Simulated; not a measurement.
# TiC (quintet): inputs that go wrong

2 inputs are run for TiC (quintet) as typed; the log has to tell whether the result can be used and what must change.

The runs use an electronic-structure code, Gaussian basis; the settings change from run to run.

27 further runs of the same task are left out: 12 for a known fault of the program, 7 that didn't finish, 8 set aside as unsound or not needed.

### Step 1. The geometry

The geometry is a PBE0/def2-TZVP stationary point (not a proven minimum).

2 atoms, charge 0, spin multiplicity 5.

Atoms are counted from 1 here; the program's logs count them from 0.

Bond lengths: Ti1–C2 1.805 Å.

As a file:

```xyz
2
CTi
Ti    0.00000    0.00000    0.00000
C     0.00000    0.00000    1.80520
```

### Step 2. Attempt 1

Contents of in.yaml:

```yaml
crystal:
  periodic: [false, false, false]
  atoms:
    - {symbol: Ti, position_ang: [0.000000, 0.000000, 0.000000]}
    - {symbol: C, position_ang: [0.000000, 0.000000, 1.805200]}
basis:
  gaussian: {orbitals: def2-SVP}
magnetization: {spin_polarized: false, initial_magnetization: 4}
correlation: {method: fic_mrcisd_q, electrons: all, active_space: {window: {electrons: 34, orbitals: 14}}}
accuracy: high
```

Launch:

```console
$ dft run in.yaml --threads 1 --pin off --events-out ev --progress --plain --max-ram 2393MiB
```

Log:

```text
Functional definition: HF
  name "HF"
  cite "Fock, Z. Phys. 61, 126 (1930) doi:10.1007/BF01340294"
  parent pbe
  exchange = exact_x
  correlation = 0
950 factors; integrals over basis functions are off by at most 4.4e-9 eV
mean field evaluation 1: about -24104.2364 eV, gradient 2.4e1 eV
mean field evaluation 2: about -24104.3203 eV, gradient 2.4e1 eV
mean field evaluation 4: about -24107.0663 eV, gradient 2.5e0 eV
mean field evaluation 8: about -24107.1750 eV, gradient 5.6e-1 eV
mean field evaluation 16: about -24107.1903 eV, gradient 1.1e-7 eV
mean field evaluation 32: about -24107.1921 eV, gradient 1.7e-1 eV
mean field evaluation 64: about -24107.1903 eV, gradient 2.3e-8 eV
mean field evaluation 96: about -24107.1635 eV, gradient 3.9e-4 eV
mean field evaluation 128: about -24103.8884 eV, gradient 2.0e1 eV
mean field evaluation 160: about -24107.0568 eV, gradient 1.2e-8 eV
mean field evaluation 192: about -24107.1882 eV, gradient 2.9e-1 eV
mean field evaluation 224: about -24107.1923 eV, gradient 2.3e-2 eV
mean field evaluation 256: about -24107.0471 eV, gradient 2.0e0 eV
mean field evaluation 288: about -24107.1903 eV, gradient 7.1e-7 eV
mean field evaluation 320: about -24106.1859 eV, gradient 1.5e0 eV
mean field evaluation 352: about -24107.1573 eV, gradient 1.2e-1 eV
mean field evaluation 384: about -24107.1903 eV, gradient 1.8e-8 eV
mean field evaluation 416: about -24107.1930 eV, gradient 2.4e-4 eV
mean field -24107.19304948 eV, -885.9230041261 hartree, gradient 1.6e-8 eV, S^2 6.000000; 18 other end points of the search recorded, 0 dependent functions left out
reference -24107.19304948 eV, -885.9230041261 hartree; 16, 12 occupied and 29, 33 virtual orbitals, 950 factors
Error: 34 electrons in 14 orbitals form no window around the highest filled level of the reference
```

Wall time 4.8 s (1 thread of Arm Neoverse V2, shared host).

**Diagnosis.** The run stopped with an error. The active window can't be built from these electrons and orbitals. Cure: choose counts that fit the spin, the electrons and the basis.

### Step 3. Attempt 2

Contents of in.yaml:

```yaml
crystal:
  periodic: [false, false, false]
  atoms:
    - {symbol: Ti, position_ang: [0.000000, 0.000000, 0.000000]}
    - {symbol: C, position_ang: [0.000000, 0.000000, 1.805200]}
basis:
  gaussian: {orbitals: def2-SVP, fitting: {mean_field: def2-universal-jkfit}, point_charges: [{charge: -1.00, position_ang: [4.279, 0.647, 0.436]}]}
magnetization: {spin_polarized: false, initial_magnetization: 4}
correlation: {method: ccsd_t, frozen_orbitals: {Ti: 0}}
```

The command is unchanged.

Log:

```text
Functional definition: HF
  name "HF"
  cite "Fock, Z. Phys. 61, 126 (1930) doi:10.1007/BF01340294"
  parent pbe
  exchange = exact_x
  correlation = 0
Error: "frozen_orbitals" has no count for C
```

Wall time 0.03 s (1 thread of Arm Neoverse V2, shared host).

**Diagnosis.** The run was refused. The frozen-orbital counts are incomplete or too large. Cure: leave frozen_orbitals out, or give each element a count that its core has.

### Step 4. Summary

```
attempt                     level                ended                                                               cause    time
      1  MRCISD+Q(34,14)/def2-SVP  stopped by an error  the active window can't be built from these electrons and orbitals   4.8 s
      2  CCSD(T) on ROHF/def2-SVP              refused               the frozen-orbital counts are incomplete or too large  0.03 s
```

1 stopped by an error, 1 refused.
